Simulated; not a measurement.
# Cu3Ag3P2S8: the cell at several levels of theory, part 2 of 2

Plane waves. The steps go on from the part before.

## Step 3: Relaxing with r2SCAN

Start: the result of step 2.

The input, input.yaml:

```yaml
crystal:
  lattice:
    - [6.3086176152, -0.0069895361, -0.0022604956]
    - [0.0460965078, 6.4444777856, -0.0092910808]
    - [0.0445449528, 0.0508560729, 7.7417186942]
  atoms:
    - { symbol: Cu, position: [0.5070054024, 0.6796208287, 0.7497187664] }
    - { symbol: Cu, position: [0.5012708187, 0.6944400795, 0.254929831] }
    - { symbol: Cu, position: [0.0141016565, 0.3267820427, 0.7509038935] }
    - { symbol: Ag, position: [0.0192174827, 0.3175548715, 0.2441690604] }
    - { symbol: Ag, position: [0.0123240191, 0.8443691925, 0.503670957] }
    - { symbol: Ag, position: [0.4986154718, 0.1368922931, 0.9936427009] }
    - { symbol: P, position: [0.5061930158, 0.1868211966, 0.5051257153] }
    - { symbol: P, position: [0.9944006426, 0.814175377, 0.9954928497] }
    - { symbol: S, position: [0.4112590643, 0.8710167405, 0.5044040544] }
    - { symbol: S, position: [0.9024860768, 0.1239969211, 0.980051575] }
    - { symbol: S, position: [0.8338717625, 0.201805086, 0.5172676771] }
    - { symbol: S, position: [0.3284694828, 0.7775838334, 1.0001820402] }
    - { symbol: S, position: [0.8730771541, 0.655920115, 0.7796279722] }
    - { symbol: S, position: [0.8661564206, 0.6862352879, 0.220343961] }
    - { symbol: S, position: [0.3754332841, 0.3419307407, 0.7211355731] }
    - { symbol: S, position: [0.4121182454, 0.3408543636, 0.2793323728] }
kpoints:
  mp_grid: { grid: [4, 4, 4] }
hamiltonian:
  xc: r2scan
scf:
  occupations: { method: fermi_dirac, width: 0.02 }
relax:
  f_tol: 0.005
  cell: {}
output:
  write_density: true
  write_potential: true
  elf: true
  volumetric_format: npy
```

What it wrote:

```text
Engine: dft, x86_64-unknown-linux-gnu
Pseudopotentials: kind: paw
Pseudopotential: Cu, paw, valence charge 19, recommended cutoff 500 eV (meta_gga), Cu.paw
Pseudopotential: Ag, paw, valence charge 19, recommended cutoff 500 eV (meta_gga), Ag.paw
Pseudopotential: P, paw, valence charge 5, recommended cutoff 500 eV (meta_gga), P.paw
Pseudopotential: S, paw, valence charge 6, recommended cutoff 500 eV (meta_gga), S.paw
Functional definition: r2SCAN
  parameter k0 = 0.174
  parameter k1 = 0.065
  parameter a1 = 4.9479
  exchange = r2scan_x(k0 = k0, k1 = k1, a1 = a1)
  correlation = r2scan_c
Crystal: 16 atoms, lattice volume = 314.751 Å³
Basis set: ecut = 500 eV, 8039 PW (Γ), exchange–correlation on 192×192×240 points (64 copies of the dense FFT grid, shifted against one another)
Bands: 104, of which v1, the nominal top of the filled ones, is band 86 counted from 1 (85 counted from 0)
Symmetry: 1 space group operations
Space group: P1 (ITA 1), of the structure as read, at distance tolerance 6.8e-5 Å
k-points: 36 of 64 (time reversal used)
Non-local potential: Cu, projectors of the file, l = 0: 3, l = 1: 2, l = 2: 3, l = 3: 1
Non-local potential: Ag, projectors of the file, l = 0: 3, l = 1: 2, l = 2: 2, l = 3: 1
Non-local potential: P, projectors of the file, l = 0: 2, l = 1: 2, l = 2: 2
Non-local potential: S, projectors of the file, l = 0: 2, l = 1: 2, l = 2: 2
PAW form: soft (Blöchl's): semilocal exchange-correlation on the pseudo side does not see the compensation charge
PAW frozen core: Cu, regenerated for the run's functional (the file was generated under x = pbe(κ = 0.804, μ = 0.2195149727645171), c = pbe(β = 0.06672455060314922))
PAW frozen core: Ag, regenerated for the run's functional (the file was generated under x = pbe(κ = 0.804, μ = 0.2195149727645171), c = pbe(β = 0.06672455060314922))
PAW frozen core: P, regenerated for the run's functional (the file was generated under x = pbe(κ = 0.804, μ = 0.2195149727645171), c = pbe(β = 0.06672455060314922))
PAW frozen core: S, regenerated for the run's functional (the file was generated under x = pbe(κ = 0.804, μ = 0.2195149727645171), c = pbe(β = 0.06672455060314922))
PAW one-centre angular grid: Cu, 590 points (default); XC on 160 Gauss nodes
PAW one-centre angular grid: Ag, 590 points (default); XC on 160 Gauss nodes
PAW one-centre angular grid: P, 302 points (default); XC on 160 Gauss nodes
PAW one-centre angular grid: S, 302 points (default); XC on 160 Gauss nodes
Initial density: superposition of atomic densities (neutral atoms: chi_scale 0, normalization atom), corrected by the library's trained network
Initial wavefunctions: pseudopotential atomic-orbital guess
Functional: x = r2scan, c = r2scan; τ floored in thin density (d = 2e-4 eV/Å³)
SCF iter   1: F=—  HF=-51475.460293 eV  |F-HF|=—  |Δ(HF+E_count)|=         —  Δρ=2.14e-2  dr2=1.08e0  dr2_τ=9.99e-2  ethr=1.77e-3  ⟨swp⟩=6.2  Hψ=15144  notcnv=0  defer=74
preconditioner: auto → Resta (q_TF=auto, 2.467 Å⁻¹)  ε∞=7.2  [insulator: Δε(μ)=1.489 eV  Ē_g=9.356 eV  σ=0.020 eV  W_gap=1.00  n_scr=82 (ndim 8)  ℏωp=23.3 eV  f_vac=0.042  D(μ)=0.00/eV (n_scr^D=0)  ε∞_Penn≈7.2]
SCF iter   2: F=—  HF=-51475.525052 eV  |F-HF|=—  |Δ(HF+E_count)|=   6.48e-2  Δρ=1.73e-2  dr2=5.52e-1  dr2_τ=9.29e-3  ethr=6.29e-4  ⟨swp⟩=2.2  Hψ=7723  notcnv=0  defer=353
SCF iter   3: F=—  HF=-51475.384725 eV  |F-HF|=—  |Δ(HF+E_count)|=   1.40e-1  Δρ=6.17e-3  dr2=8.81e-2  dr2_τ=1.48e-3  ethr=3.21e-4  ⟨swp⟩=2.1  Hψ=6827  notcnv=0  defer=353
SCF iter   4: F=—  HF=-51475.369758 eV  |F-HF|=—  |Δ(HF+E_count)|=   1.50e-2  Δρ=1.50e-3  dr2=3.67e-3  dr2_τ=2.25e-4  ethr=5.12e-5  ⟨swp⟩=2.1  Hψ=5568  notcnv=0  defer=353
SCF iter   5: F=—  HF=-51475.371389 eV  |F-HF|=—  |Δ(HF+E_count)|=   1.63e-3  Δρ=9.50e-4  dr2=1.86e-3  dr2_τ=5.08e-5  ethr=2.13e-6  ⟨swp⟩=2.4  Hψ=6848  notcnv=0  defer=353
SCF iter   6: F=—  HF=-51475.372601 eV  |F-HF|=—  |Δ(HF+E_count)|=   1.21e-3  Δρ=5.92e-4  dr2=7.44e-4  dr2_τ=2.01e-5  ethr=1.08e-6  ⟨swp⟩=2.3  Hψ=6542  notcnv=0  defer=353
SCF iter   7: F=—  HF=-51475.373552 eV  |F-HF|=—  |Δ(HF+E_count)|=   9.52e-4  Δρ=1.38e-4  dr2=5.11e-5  dr2_τ=1.83e-6  ethr=4.33e-7  ⟨swp⟩=2.8  Hψ=6653  notcnv=0  defer=353
SCF iter   8: F=—  HF=-51475.371729 eV  |F-HF|=—  |Δ(HF+E_count)|=   1.82e-3  Δρ=5.98e-5  dr2=1.05e-5  dr2_τ=1.23e-7  ethr=2.97e-8  ⟨swp⟩=2.0  Hψ=4296  notcnv=0  defer=353
SCF iter   9: F=—  HF=-51475.371734 eV  |F-HF|=—  |Δ(HF+E_count)|=   4.69e-6  Δρ=6.79e-5  dr2=9.91e-6  dr2_τ=6.60e-8  ethr=6.08e-9  ⟨swp⟩=2.0  Hψ=6415  notcnv=0  defer=353
SCF iter  10: F=—  HF=-51475.371732 eV  |F-HF|=—  |Δ(HF+E_count)|=   2.03e-6  Δρ=1.73e-5  dr2=7.84e-7  dr2_τ=1.31e-8  ethr=5.76e-9  ⟨swp⟩=2.0  Hψ=6451  notcnv=0  defer=353
SCF iter  11: F=-51475.371732 eV  HF=-51475.371732 eV  |F-HF|=9.21e-9  |Δ(HF+E_count)|=   1.29e-7  Δρ=6.44e-6  dr2=9.61e-8  dr2_τ=2.10e-9  ethr=5.81e-11  ⟨swp⟩=11.3  Hψ=39343  notcnv=0
SCF 1 converged in 11 iterations: F = -51475.371732 eV  dr2 = 9.61e-8
relax step   1: F+E_penalty+E_count = -51475.37173166 eV  Δ(F+E_penalty+E_count) = +0.000e0 eV  max|allowed force component| = 2.396e-1 eV/Å  Δτ_max = 0.0000 Å  P = -1.978 GPa  Ω = 314.751 Å³  (11 SCF iters, dr2 threshold 1.00e-7 eV, accepted)
[... 16 lines left out ...]
relax step   2: F+E_penalty+E_count = -51475.42327965 eV  Δ(F+E_penalty+E_count) = -5.155e-2 eV  max|allowed force component| = 8.690e-2 eV/Å  Δτ_max = 0.0098 Å  P = -0.609 GPa  Ω = 309.418 Å³  energy of the carried Pulay correction = +1.438e-3 eV  (9 SCF iters, dr2 threshold 1.60e-6 eV, accepted)
[... 13 lines left out ...]
relax step   3: F+E_penalty+E_count = -51475.43066341 eV  Δ(F+E_penalty+E_count) = -7.384e-3 eV  max|allowed force component| = 2.281e-2 eV/Å  Δτ_max = 0.0100 Å  P = +0.050 GPa  Ω = 306.974 Å³  energy of the carried Pulay correction = +2.105e-3 eV  (8 SCF iters, dr2 threshold 1.04e-6 eV, accepted)
[... 13 lines left out ...]
relax step   4: F+E_penalty+E_count = -51475.43106057 eV  Δ(F+E_penalty+E_count) = -3.972e-4 eV  max|allowed force component| = 1.311e-2 eV/Å  Δτ_max = 0.0055 Å  P = +0.032 GPa  Ω = 306.977 Å³  energy of the carried Pulay correction = +2.104e-3 eV  (8 SCF iters, dr2 threshold 3.25e-8 eV, accepted)
[... 13 lines left out ...]
relax step   5: F+E_penalty+E_count = -51475.43124498 eV  Δ(F+E_penalty+E_count) = -1.844e-4 eV  max|allowed force component| = 4.923e-3 eV/Å  Δτ_max = 0.0083 Å  P = +0.002 GPa  Ω = 307.067 Å³  energy of the carried Pulay correction = +2.080e-3 eV  (9 SCF iters, dr2 threshold 1.07e-8 eV, accepted)
[... 13 lines left out ...]
relax step   6: F+E_penalty+E_count = -51475.42931937 eV  Δ(F+E_penalty+E_count) = +1.926e-3 eV  max|allowed force component| = 4.944e-3 eV/Å  Δτ_max = 0.0000 Å  P = -0.004 GPa  Ω = 307.067 Å³  stress off target by 1.09e-2 GPa  SCF on the basis re-selected at this cell (its energy is not comparable with the rows above)  (8 SCF iters)
basis re-selected at this cell: Δ(F+E_penalty+E_count) = +1.926e-3 eV, ΔP = -0.005 GPa vs the last step (what re-selecting the basis moved, of the pressure what is left beyond the Pulay correction that the steps carried, after the strain that the cell walked since its last selection, with what the two solves' SCF thresholds leave and, on support functions, any second-order correction that the steps lacked; it is no measure of the basis error at this ecutwfc). This SCF's stress stands 1.09e-2 GPa from its target on what of the cell is left free (relax.cell.stress_tol is 5.00e-2 GPa) and its largest allowed force component is 4.94e-3 eV/Å (relax.f_tol is 5.00e-3 eV/Å): within both
SCF converged after 8 iterations
Free energy (F): -51475.429319 eV
Harris-Foulkes:  -51475.429319 eV  (|F-HF|=7.28e-12)
Internal energy: -51475.429319 eV  (E = F + TS)
E sigma→0 (E₀):  -51475.429319 eV
Fermi energy:    9.092002 eV
--- Per-component energies (eV) ---
  E_band       = -2737.208527
  E_kinetic    = 3488.115784
  E_local      = -28448.484652  (includes V_loc(G=0)·N_el)
  E_nonlocal   = 1752.903397
  E_hartree    = 12625.484055
  E_xc         = -1632.893097
  E_vxc        = -2043.395483  (∫ρ·V_xc dr)
  E_paw        = -22857.179661  (= ΣΔE_a)
  E_vpaw       = -2862.157293  (= ΣTr[D̂ρ^β])
  E_aug_tail   = 0.000629  (compensation charges beyond the density's cutoff)
  E_vtau       = 124.840836  (kinetic-family band-sum trace: ∫τ·v_τ [+ j·A + Jᵃ·Aᵃ] dr)
  E_ewald      = -16399.884700
  E_core_change = -3.491075  (= ΣΔE_core)
  E_smearing   = -0.000000  (= −TS)
  E_closure    = 0.000000  (closes the sum)
  Σ components = -51475.429319   (vs F -51475.429319, Δ=0.00e0)
--- Forces (eV/Å), atoms counted from 1 ---
  atom   1  Cu     0.00067234     0.00168061     0.00005168
  atom   2  Cu    -0.00029954     0.00226163    -0.00189689
  atom   3  Cu     0.00091360     0.00119617    -0.00111371
  atom   4  Ag     0.00094619    -0.00176821     0.00138270
  atom   5  Ag    -0.00203855     0.00069082    -0.00148660
  atom   6  Ag    -0.00266868    -0.00132132     0.00237548
  atom   7  P     -0.00100381    -0.00155345     0.00395717
  atom   8  P      0.00182294     0.00096293    -0.00400511
  atom   9  S      0.00118140     0.00185220    -0.00212477
  atom  10  S     -0.00038682    -0.00112049    -0.00013694
  atom  11  S      0.00229454     0.00109652    -0.00085306
  atom  12  S     -0.00125538    -0.00159420    -0.00014200
  atom  13  S      0.00023661     0.00091600     0.00211648
  atom  14  S     -0.00196667     0.00046291     0.00494332
  atom  15  S      0.00089525    -0.00180182    -0.00142812
  atom  16  S      0.00063309    -0.00193400    -0.00164743
  max |Σ_I F_I| component: 2.63e-5 eV/Å
--- Stress (GPa, compression-positive) ---
        0.003445       0.000784       0.001294
        0.000784      -0.008462      -0.003236
        0.001294      -0.003237      -0.006081
  P = ⅓ Tr σ = -0.0037 GPa (-0.037 kbar)
--- Band table (eV; the first three rows and the last of 36) ---
  k-point 0: bands = ["-107.1501", "-107.0883", "-107.0544", "-85.2238", "-85.1902", "-85.1750", "-63.0480", "-63.0191", "-62.9872", "-62.9516", "-62.9376", "-62.9342", "-62.9171", "-62.9054", "-62.8570", "-47.9002", "-47.8762", "-47.8714", "-47.8577", "-47.8476", "-47.8407", "-47.8232", "-47.8184", "-47.8071", "-8.6715", "-8.4298", "-5.9971", "-5.9278", "-5.8369", "-5.7552", "-5.6816", "-5.6537", "-2.1494", "-1.3661", "1.0631", "1.4613", "1.5723", "1.7495", "1.8617", "1.8974", "3.1656", "3.2797", "3.3148", "3.5851", "3.5993", "3.7207", "3.7491", "3.8309", "3.8507", "3.9017", "3.9362", "3.9904", "4.1066", "4.1460", "4.2609", "4.4139", "4.6924", "4.8177", "4.9539", "4.9908", "5.0624", "5.1292", "5.4221", "5.5317", "5.6994", "5.7685", "5.9796", "6.0417", "6.1898", "6.2285", "6.3207", "6.4275", "6.5287", "6.5548", "6.5861", "6.6508", "6.7159", "6.8467", "7.0891", "7.2310", "7.4340", "7.8360", "8.0726", "8.1193", "8.1809", "8.2492", "9.8222", "10.5054", "10.7807", "10.8888", "11.3625", "11.4164", "11.6065", "12.1901", "12.3207", "12.5290", "12.7871", "13.3335", "13.7736", "13.9168", "14.4214", "14.7800", "14.9102", "15.1038"]
[... 3 lines left out ...]
--- Relaxed structure (5 steps of the walk, 5 accepted, 1 SCFs on fresh bases) ---
  F+E_penalty+E_count = -51475.42931937 eV   max|allowed force component| = 4.944e-3 eV/Å   (the final SCF, on the basis selected at the relaxed cell)
  cell:  # Å, volume = 307.0668 Å³
    - [6.262126980325427, 0.0015950078592003843, 0.0010505536080928054]
    - [0.05443827823693314, 6.367632779415142, -0.0035104194710583857]
    - [0.04834140040467131, 0.05716536343179976, 7.70074210972677]
  atoms:
    - { symbol: Cu, position: [0.5069315834009129, 0.6813972138017254, 0.7504152681202773] }
    - { symbol: Cu, position: [0.5005135810233581, 0.6969045693430673, 0.2550527165184924] }
    - { symbol: Cu, position: [0.015325302545752977, 0.32616370921362625, 0.7497778009153512] }
    - { symbol: Ag, position: [0.020518791597609803, 0.314402695409592, 0.24346883796811844] }
    - { symbol: Ag, position: [0.012976038256674175, 0.839596627924358, 0.5035780729743843] }
    - { symbol: Ag, position: [0.4972688060582677, 0.13847414691715895, 0.9942335438134279] }
    - { symbol: P, position: [0.5072564635410347, 0.18785106214540337, 0.5053152898091988] }
    - { symbol: P, position: [0.9937567747954863, 0.8137243027803248, 0.9955219510152608] }
    - { symbol: S, position: [0.41288719313743383, 0.8723514106076113, 0.5048678982691595] }
    - { symbol: S, position: [0.9029403402592686, 0.12428659022394034, 0.978723069223474] }
    - { symbol: S, position: [0.8336971610579003, 0.20251551906590318, 0.517650585682322] }
    - { symbol: S, position: [0.32621991123937727, 0.7754052002645171, 1.0003620833193478] }
    - { symbol: S, position: [0.8720493050860897, 0.6557448439229512, 0.7814885906697406] }
    - { symbol: S, position: [0.8650173993634808, 0.6870127587606554, 0.2195144736684155] }
    - { symbol: S, position: [0.3753485754831691, 0.3425548142075447, 0.7195574425227096] }
    - { symbol: S, position: [0.4132927733541836, 0.3416135052116216, 0.28047137551032103] }
```

Wall time 51 s (1 × NVIDIA H100 80GB HBM3 with 2 threads of AMD EPYC 7R13 (Zen 3), shared host); peak host memory 1.6 GiB.

Step by step:

```tsv
step	energy change (meV/atom)	largest force (eV/Å)	pressure (GPa)	volume (Å³/atom)
1	0.0	0.2396	-1.98	19.672
2	-3.2	0.0869	-0.61	19.339
3	-3.7	0.0228	0.05	19.186
4	-3.7	0.0131	0.03	19.186
5	-3.7	0.0049	0.00	19.192
6	-3.6	0.0049	0.00	19.192
```

Step 6 solves the same cell on a plane-wave basis chosen anew, so the energy can jump there without a move.

The table lists every geometry solved, with passes on a fresh basis, whose energies don't compare exactly with the rows above.

```
                       before   after   change
                a (Å)   6.309   6.262  -0.74 %
                b (Å)   6.445   6.368  -1.19 %
                c (Å)   7.742   7.701  -0.53 %
                α (°)  89.704  89.603  -0.11 %
                β (°)  89.691  89.631  -0.07 %
                γ (°)  89.654  89.496  -0.18 %
     volume (Å³/atom)  19.672  19.192  -2.44 %
shortest distance (Å)   2.073   2.050  -1.09 %
          space group      P1      P1     same
```

Density in a lattice plane of the grid's cell (edges 6.26 and 7.70 Å, at 0.326 of the third edge), which holds Cu and Ag and S.

Ten even steps from ' ' (0.03 e/Å³) to '@' (54.68 e/Å³):
```
                                        
                                        
                                        
--::                                  ..
@@**..                                ::
--::                                  ..
                                        
                                        
                                        
                                        
                                        
                                        
                                        
....                                    
----..                                ..
::::..                                ..
                                        
                                        
                                        
                                        
```
Columns run along the first of these edges and rows up along the second, over one cell in 20 and 20 even steps from the bottom left corner. Atoms in the plane (fractional): Cu at (0.02, 0.75), Ag at (0.02, 0.24), S at (0.38, 0.72), S at (0.41, 0.28).

ELF in the same plane.

Ten even steps from ' ' (0.02) to '@' (0.90):
```
--....          ..........    ..::--====
........  ..::--::......        ..::::::
........::++##%%%%##++--..      ........
++==::..==%%@@%%@@@@@@##--      ......--
@@%%--..++@@%%::--##@@##--      ....::++
++==::..**@@##..  ++%%**::    ..::....--
........**@@%%****%%%%++..  ..==++==::..
........==####%%%%%%##++::::==##%%@@##==
==..    ..::--++**##**++==++**%%@@@@@@##
==..        ..::==++++++++++##%%@@@@@@%%
::..      ..::==**####++==--++%%@@@@%%**
........::++####%%%%%%**--..::++##**==::
====--..::##@@%%**##%%##==    ..::....::
##**++::::%%@@**  ..##%%**::    ....--++
%%%%**--::##@@##::==@@@@##--    ..::==**
####**--..++%%@@%%@@@@@@##::    ..::==**
++++==::..::++##%%%%##++--        ..::--
..::::..    ..::::::....          ......
....            ..........      ..::--::
--::            ....::::....  ..::--====
```
Columns run along the first of these edges and rows up along the second, over one cell in 20 and 20 even steps from the bottom left corner. Atoms in the plane (fractional): Cu at (0.02, 0.75), Ag at (0.02, 0.24), S at (0.38, 0.72), S at (0.41, 0.28).

Both are smooth fields of the valence electrons: close to the nuclei they are not physical.

Outside the cores ELF peaks at 0.92 in the shell around S, 0.8 Å from S; 0.91 on the S–Cu line, 0.8 Å from S; 0.91 on the S–Ag line, 0.8 Å from S.

## Step 4: The cells side by side

This closing draws on all 2 parts.

```
 level  a (Å)  b (Å)  c (Å)   α (°)   β (°)   γ (°)  volume (Å³/atom)  space group  SCF geometries
   PBE  6.309  6.445  7.742  89.704  89.691  89.654            19.672           P1               8
r2SCAN  6.262  6.368  7.701  89.603  89.631  89.496            19.192           P1               6
```

What this shows: From the start to the first minimum the volume moved by +2.8 %. r2SCAN gives the smallest cell and PBE the largest; they differ by 2.5 % in volume, a mean of 0.8 % in length.
